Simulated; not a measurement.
# In3Se: how settings move the results, part 2 of 2

Aim, for In3Se: make a base run at the listed cell, then sweep the mixing step, then sweep the length of the Broyden history.

DFT PBE, scalar-relativistic, plane waves, PAW. The steps go on from the part before.

## 8. Mixing step set to 0.6

input.yaml

```yaml
crystal:
  lattice:
    - [4.803758, 0.0, 0.0]
    - [0.0, 4.803758, 0.0]
    - [0.0, 0.0, 4.803758]
  atoms:
    - { symbol: In, position: [0.0, 0.5, 0.5] }
    - { symbol: In, position: [0.5, 0.0, 0.5] }
    - { symbol: In, position: [0.5, 0.5, 0.0] }
    - { symbol: Se, position: [0.0, 0.0, 0.0] }
basis:
  ecutwfc: 420
kpoints:
  mp_grid: { grid: [10, 10, 10] }
hamiltonian:
  xc: pbe
scf:
  occupations: { method: gaussian, width: 0.1 }
  mixing: { beta: 0.6 }
  max_iter: 120
  lower_state_search: "off"
  initial_density: { chi_scale: 0, normalization: atom }
output:
  forces: true
  stress: true
  eigenvalues: true
```

Started as:

```console
dft run input.yaml --threads 1 --pin off --max-ram 2560MiB --backend cpu --events-out ev --progress --plain --runs-dir out
```

What it wrote (excerpt; [...] marks lines left out):

```text
Warning: RAYON_NUM_THREADS=1 ignored (pool sized by the plan → 1); use --threads N
[...]
Pseudopotentials: kind: paw
Pseudopotential: In, paw, valence charge 13, recommended cutoff 420 eV (normal), In.paw
Pseudopotential: Se, paw, valence charge 16, recommended cutoff 420 eV (normal), Se.paw
Functional definition: PBE
[...]
Crystal: 4 atoms, lattice volume = 110.852 Å³
Basis set: ecut = 420 eV, 2109 PW (Γ), exchange–correlation on 72×72×72 points (8 copies of the dense FFT grid, shifted against one another)
Bands: 33, of which v1, the nominal top of the filled ones, is band 28 counted from 1 (27 counted from 0)
Symmetry: 48 space group operations
Space group: Pm-3m (ITA 221), of the structure as read, at distance tolerance 4.8e-5 Å
k-points: 56 of 1000
[...]
SCF iter   1: F=—  HF=-22263.471723 eV  |F-HF|=—  |Δ(HF+E_count)|=         —  Δρ=1.97e-2  dr2=1.30e0  ethr=3.10e-3  ⟨swp⟩=7.2  Hψ=7352  notcnv=0
[...]
SCF iter   8: F=-22263.114769 eV  HF=-22263.114769 eV  |F-HF|=3.72e-8  |Δ(HF+E_count)|=   2.25e-7  Δρ=6.43e-6  dr2=9.27e-8  ethr=1.82e-10  ⟨swp⟩=9.7  Hψ=8719  notcnv=0
[...]
SCF converged after 8 iterations
Free energy (F): -22263.114769 eV
[...]
E sigma→0 (E₀):  -22263.110003 eV
Entropy (-TS):   -0.009534 eV (-2.383 meV/atom)
Fermi energy:    8.910302 eV
[...]
--- Forces (eV/Å), atoms counted from 1 ---
  atom   1  In     0.00000000     0.00000000     0.00000000
  atom   2  In    -0.00000000    -0.00000000     0.00000000
  atom   3  In    -0.00000000     0.00000000     0.00000000
  atom   4  Se     0.00000000     0.00000000    -0.00000000
[...]
--- Stress (GPa, compression-positive) ---
       -0.321601      -0.000000       0.000000
        0.000000      -0.321601       0.000000
       -0.000000       0.000000      -0.321601
  P = ⅓ Tr σ = -0.3216 GPa (-3.216 kbar)
--- Band table (eV; the first three rows and the last of 56) ---
[...]
```

Run time: 20 s. Hardware: 1 thread of Intel Xeon at 2.50GHz (Skylake/Cascade Lake), shared host; peak memory 0.46 GiB.

This run gives -5565.7775 eV/atom at zero smearing, pressure -0.32 GPa and no gap on the mesh.

## 9. Summary: the mixing step

All start from plain superposed atomic densities.

```
mixing step  converged  SCF cycles  energy above the lowest (meV/atom)  CPU time
       0.02        yes           9                                0.00      21 s
       0.05        yes           9                                0.00      17 s
        0.1        yes           9                                0.00      18 s
        0.4        yes           8                                0.00      24 s
        0.6        yes           8                                0.00      20 s
```

The times were taken beside other jobs on the same host; read them as orders of magnitude.

Residual dr2 (eV) at cycles 1, 3, 5 and 9:

```
mixing step        1        3        5        9
       0.02  1.3e+00  1.4e-01  2.3e-03  7.3e-08
       0.05  1.3e+00  4.5e-02  1.0e-03  6.9e-08
        0.1  1.3e+00  3.3e-02  6.7e-04  3.6e-08
        0.4  1.3e+00  2.9e-02  2.8e-04     done
        0.6  1.3e+00  3.0e-02  2.2e-04     done
```

## 10. Length of the Broyden history: 1

Edit input.yaml of step 8 so:

```diff
@@ -18,3 +18,3 @@
   occupations: { method: gaussian, width: 0.1 }
-  mixing: { beta: 0.6 }
+  mixing: { ndim: 1, algorithm: broyden }
   max_iter: 120
```

Started as:

```console
dft run input.yaml --threads 1 --pin off --max-ram 2560MiB --backend cpu --events-out ev --progress --plain --runs-dir out
```

What it wrote (excerpt; [...] marks lines left out):

```text
Warning: RAYON_NUM_THREADS=1 ignored (pool sized by the plan → 1); use --threads N
[...]
[... 4 set-up lines as earlier in the session ...]
[...]
Crystal: 4 atoms, lattice volume = 110.852 Å³
Basis set: ecut = 420 eV, 2109 PW (Γ), exchange–correlation on 72×72×72 points (8 copies of the dense FFT grid, shifted against one another)
Bands: 33, of which v1, the nominal top of the filled ones, is band 28 counted from 1 (27 counted from 0)
[... 2 set-up lines as earlier in the session ...]
k-points: 56 of 1000
[...]
SCF iter   1: F=—  HF=-22263.471735 eV  |F-HF|=—  |Δ(HF+E_count)|=         —  Δρ=1.97e-2  dr2=1.30e0  ethr=3.10e-3  ⟨swp⟩=7.2  Hψ=7352  notcnv=0
[...]
SCF converged after 13 iterations
Stability not checked: this state was not tested for a lower state beside it, because the mixer in use, unlike msr1, does not test its closes by its own steps (another_mixer; see scf.mixing.algorithm and scf.lower_state_search)
Free energy (F): -22263.114769 eV
[...]
E sigma→0 (E₀):  -22263.110002 eV
Entropy (-TS):   -0.009534 eV (-2.384 meV/atom)
Fermi energy:    8.910255 eV
[...]
--- Forces (eV/Å), atoms counted from 1 ---
  atom   1  In     0.00000000    -0.00000000     0.00000000
  atom   2  In     0.00000000    -0.00000000    -0.00000000
  atom   3  In    -0.00000000     0.00000000     0.00000000
  atom   4  Se    -0.00000000    -0.00000000    -0.00000000
[...]
--- Stress (GPa, compression-positive) ---
       -0.321778      -0.000000       0.000000
        0.000000      -0.321778       0.000000
        0.000000       0.000000      -0.321778
  P = ⅓ Tr σ = -0.3218 GPa (-3.218 kbar)
--- Band table (eV; the first three rows and the last of 56) ---
[...]
```

Run time: 21 s. Hardware: 1 thread of Intel Xeon at 2.50GHz (Skylake/Cascade Lake), shared host; peak memory 0.46 GiB.

Result: -5565.7775 eV/atom at zero smearing, pressure -0.32 GPa and no gap on the mesh.

## 11. Length of the Broyden history: 2

Edit input.yaml of step 10 so:

```diff
@@ -18,3 +18,3 @@
   occupations: { method: gaussian, width: 0.1 }
-  mixing: { ndim: 1, algorithm: broyden }
+  mixing: { ndim: 2, algorithm: broyden }
   max_iter: 120
```

Started as:

```console
dft run input.yaml --threads 1 --pin off --max-ram 2560MiB --backend cpu --events-out ev --progress --plain --runs-dir out
```

What it wrote (excerpt; [...] marks lines left out):

```text
Warning: RAYON_NUM_THREADS=1 ignored (pool sized by the plan → 1); use --threads N
[...]
[... 4 set-up lines as earlier in the session ...]
[...]
Crystal: 4 atoms, lattice volume = 110.852 Å³
Basis set: ecut = 420 eV, 2109 PW (Γ), exchange–correlation on 72×72×72 points (8 copies of the dense FFT grid, shifted against one another)
Bands: 33, of which v1, the nominal top of the filled ones, is band 28 counted from 1 (27 counted from 0)
[... 2 set-up lines as earlier in the session ...]
k-points: 56 of 1000
[...]
SCF iter   1: F=—  HF=-22263.471735 eV  |F-HF|=—  |Δ(HF+E_count)|=         —  Δρ=1.97e-2  dr2=1.30e0  ethr=3.10e-3  ⟨swp⟩=7.2  Hψ=7352  notcnv=0
[...]
SCF converged after 11 iterations
Stability not checked: this state was not tested for a lower state beside it, because the mixer in use, unlike msr1, does not test its closes by its own steps (another_mixer; see scf.mixing.algorithm and scf.lower_state_search)
Free energy (F): -22263.114769 eV
[...]
E sigma→0 (E₀):  -22263.110002 eV
Entropy (-TS):   -0.009534 eV (-2.384 meV/atom)
Fermi energy:    8.910306 eV
[...]
--- Forces (eV/Å), atoms counted from 1 ---
  atom   1  In     0.00000000    -0.00000000    -0.00000000
  atom   2  In     0.00000000    -0.00000000     0.00000000
  atom   3  In    -0.00000000    -0.00000000     0.00000000
  atom   4  Se    -0.00000000     0.00000000    -0.00000000
[...]
--- Stress (GPa, compression-positive) ---
       -0.321817      -0.000000       0.000000
        0.000000      -0.321817       0.000000
       -0.000000       0.000000      -0.321817
  P = ⅓ Tr σ = -0.3218 GPa (-3.218 kbar)
--- Band table (eV; the first three rows and the last of 56) ---
[...]
```

Run time: 26 s. Hardware: 1 thread of Intel Xeon at 2.50GHz (Skylake/Cascade Lake), shared host; peak memory 0.45 GiB.

Result: -5565.7775 eV/atom at zero smearing, pressure -0.32 GPa and no gap on the mesh.

## 12. Length of the Broyden history set to 3

Edit input.yaml of step 11 so:

```diff
@@ -18,3 +18,3 @@
   occupations: { method: gaussian, width: 0.1 }
-  mixing: { ndim: 2, algorithm: broyden }
+  mixing: { ndim: 3, algorithm: broyden }
   max_iter: 120
```

Started as:

```console
dft run input.yaml --threads 1 --pin off --max-ram 2560MiB --backend cpu --events-out ev --progress --plain --runs-dir out
```

What it wrote (excerpt; [...] marks lines left out):

```text
Warning: RAYON_NUM_THREADS=1 ignored (pool sized by the plan → 1); use --threads N
[...]
[... 4 set-up lines as earlier in the session ...]
[...]
Crystal: 4 atoms, lattice volume = 110.852 Å³
Basis set: ecut = 420 eV, 2109 PW (Γ), exchange–correlation on 72×72×72 points (8 copies of the dense FFT grid, shifted against one another)
Bands: 33, of which v1, the nominal top of the filled ones, is band 28 counted from 1 (27 counted from 0)
[... 2 set-up lines as earlier in the session ...]
k-points: 56 of 1000
[...]
SCF iter   1: F=—  HF=-22263.471735 eV  |F-HF|=—  |Δ(HF+E_count)|=         —  Δρ=1.97e-2  dr2=1.30e0  ethr=3.10e-3  ⟨swp⟩=7.2  Hψ=7352  notcnv=0
[...]
SCF converged after 10 iterations
Stability not checked: this state was not tested for a lower state beside it, because the mixer in use, unlike msr1, does not test its closes by its own steps (another_mixer; see scf.mixing.algorithm and scf.lower_state_search)
Free energy (F): -22263.114769 eV
[...]
E sigma→0 (E₀):  -22263.110002 eV
Entropy (-TS):   -0.009534 eV (-2.384 meV/atom)
Fermi energy:    8.910285 eV
[...]
--- Forces (eV/Å), atoms counted from 1 ---
  atom   1  In     0.00000000     0.00000000     0.00000000
  atom   2  In     0.00000000    -0.00000000     0.00000000
  atom   3  In     0.00000000     0.00000000    -0.00000000
  atom   4  Se     0.00000000    -0.00000000    -0.00000000
[...]
--- Stress (GPa, compression-positive) ---
       -0.321849       0.000000       0.000000
        0.000000      -0.321849       0.000000
        0.000000       0.000000      -0.321849
  P = ⅓ Tr σ = -0.3218 GPa (-3.218 kbar)
--- Band table (eV; the first three rows and the last of 56) ---
[...]
```

Wall time 18 s (1 thread of Intel Xeon at 2.50GHz (Skylake/Cascade Lake), shared host); peak memory 0.46 GiB.

This run gives -5565.7775 eV/atom at zero smearing, pressure -0.32 GPa and no gap on the mesh.

## 13. Length of the Broyden history: 16

Edit input.yaml of step 12 so:

```diff
@@ -18,3 +18,3 @@
   occupations: { method: gaussian, width: 0.1 }
-  mixing: { ndim: 3, algorithm: broyden }
+  mixing: { ndim: 16, algorithm: broyden }
   max_iter: 120
```

Started as:

```console
dft run input.yaml --threads 1 --pin off --max-ram 2560MiB --backend cpu --events-out ev --progress --plain --runs-dir out
```

What it wrote (excerpt; [...] marks lines left out):

```text
Warning: RAYON_NUM_THREADS=1 ignored (pool sized by the plan → 1); use --threads N
[...]
[... 4 set-up lines as earlier in the session ...]
[...]
Crystal: 4 atoms, lattice volume = 110.852 Å³
Basis set: ecut = 420 eV, 2109 PW (Γ), exchange–correlation on 72×72×72 points (8 copies of the dense FFT grid, shifted against one another)
Bands: 33, of which v1, the nominal top of the filled ones, is band 28 counted from 1 (27 counted from 0)
[... 2 set-up lines as earlier in the session ...]
k-points: 56 of 1000
[...]
SCF iter   1: F=—  HF=-22263.471735 eV  |F-HF|=—  |Δ(HF+E_count)|=         —  Δρ=1.97e-2  dr2=1.30e0  ethr=3.10e-3  ⟨swp⟩=7.2  Hψ=7352  notcnv=0
[...]
SCF converged after 12 iterations
Stability not checked: this state was not tested for a lower state beside it, because the mixer in use, unlike msr1, does not test its closes by its own steps (another_mixer; see scf.mixing.algorithm and scf.lower_state_search)
Free energy (F): -22263.114769 eV
[...]
E sigma→0 (E₀):  -22263.110002 eV
Entropy (-TS):   -0.009534 eV (-2.384 meV/atom)
Fermi energy:    8.910271 eV
[...]
--- Forces (eV/Å), atoms counted from 1 ---
  atom   1  In     0.00000000     0.00000000     0.00000000
  atom   2  In     0.00000000    -0.00000000     0.00000000
  atom   3  In     0.00000000     0.00000000     0.00000000
  atom   4  Se    -0.00000000     0.00000000    -0.00000000
[...]
--- Stress (GPa, compression-positive) ---
       -0.321826      -0.000000       0.000000
        0.000000      -0.321826       0.000000
       -0.000000       0.000000      -0.321826
  P = ⅓ Tr σ = -0.3218 GPa (-3.218 kbar)
--- Band table (eV; the first three rows and the last of 56) ---
[...]
```

Wall time 26 s (1 thread of Intel Xeon at 2.50GHz (Skylake/Cascade Lake), shared host); peak memory 0.46 GiB.

Read-out: -5565.7775 eV/atom at zero smearing, pressure -0.32 GPa and no gap on the mesh.

## 14. The sweep of the length of the Broyden history side by side

All start from plain superposed atomic densities. The mixer is switched to Broyden's for this series.

```
length of the Broyden history  converged  SCF cycles  energy above the lowest (meV/atom)  CPU time
                            1        yes          13                                0.00      21 s
                            2        yes          11                                0.00      26 s
                            3        yes          10                                0.00      18 s
                           16        yes          12                                0.00      26 s
```

The times were taken beside other jobs on the same host; read them as orders of magnitude.

Residual dr2 (eV) at cycles 1, 3, 5 and 9:

```
length of the Broyden history        1        3        5        9
                            1  1.3e+00  2.7e-02  1.3e-03  5.2e-06
                            2  1.3e+00  2.7e-02  2.9e-04  2.9e-07
                            3  1.3e+00  2.7e-02  5.8e-04  6.9e-07
                           16  1.3e+00  2.7e-02  5.8e-04  1.8e-07
```

## 15. Results

What follows sums up all 2 parts.

```
                                    quantity                                                           value
                                    base run  pressure -0.3 GPa, largest force 0.00 eV/Å, no gap on the mesh
                  fewest cycles, mixing step                                              8 with 0.4 and 0.6
fewest cycles, length of the Broyden history                                                       10 with 3
```

In words: Cycles by mixing step: 8 for 0.4 and 0.6, up to 9 for 0.02, 0.05 and 0.1. A difference of one cycle can be an accident of the threshold. The converged energies agree, as they must where the state is the same. The default mixer learns its step from the history of residuals, so the typed step mostly sets the first cycles. For the length of the Broyden history, the fewest cycles, 10, come with 3; the most, 13, with 1. Spin polarisation is off in the runs that give these values; a magnetic solution could lie lower.
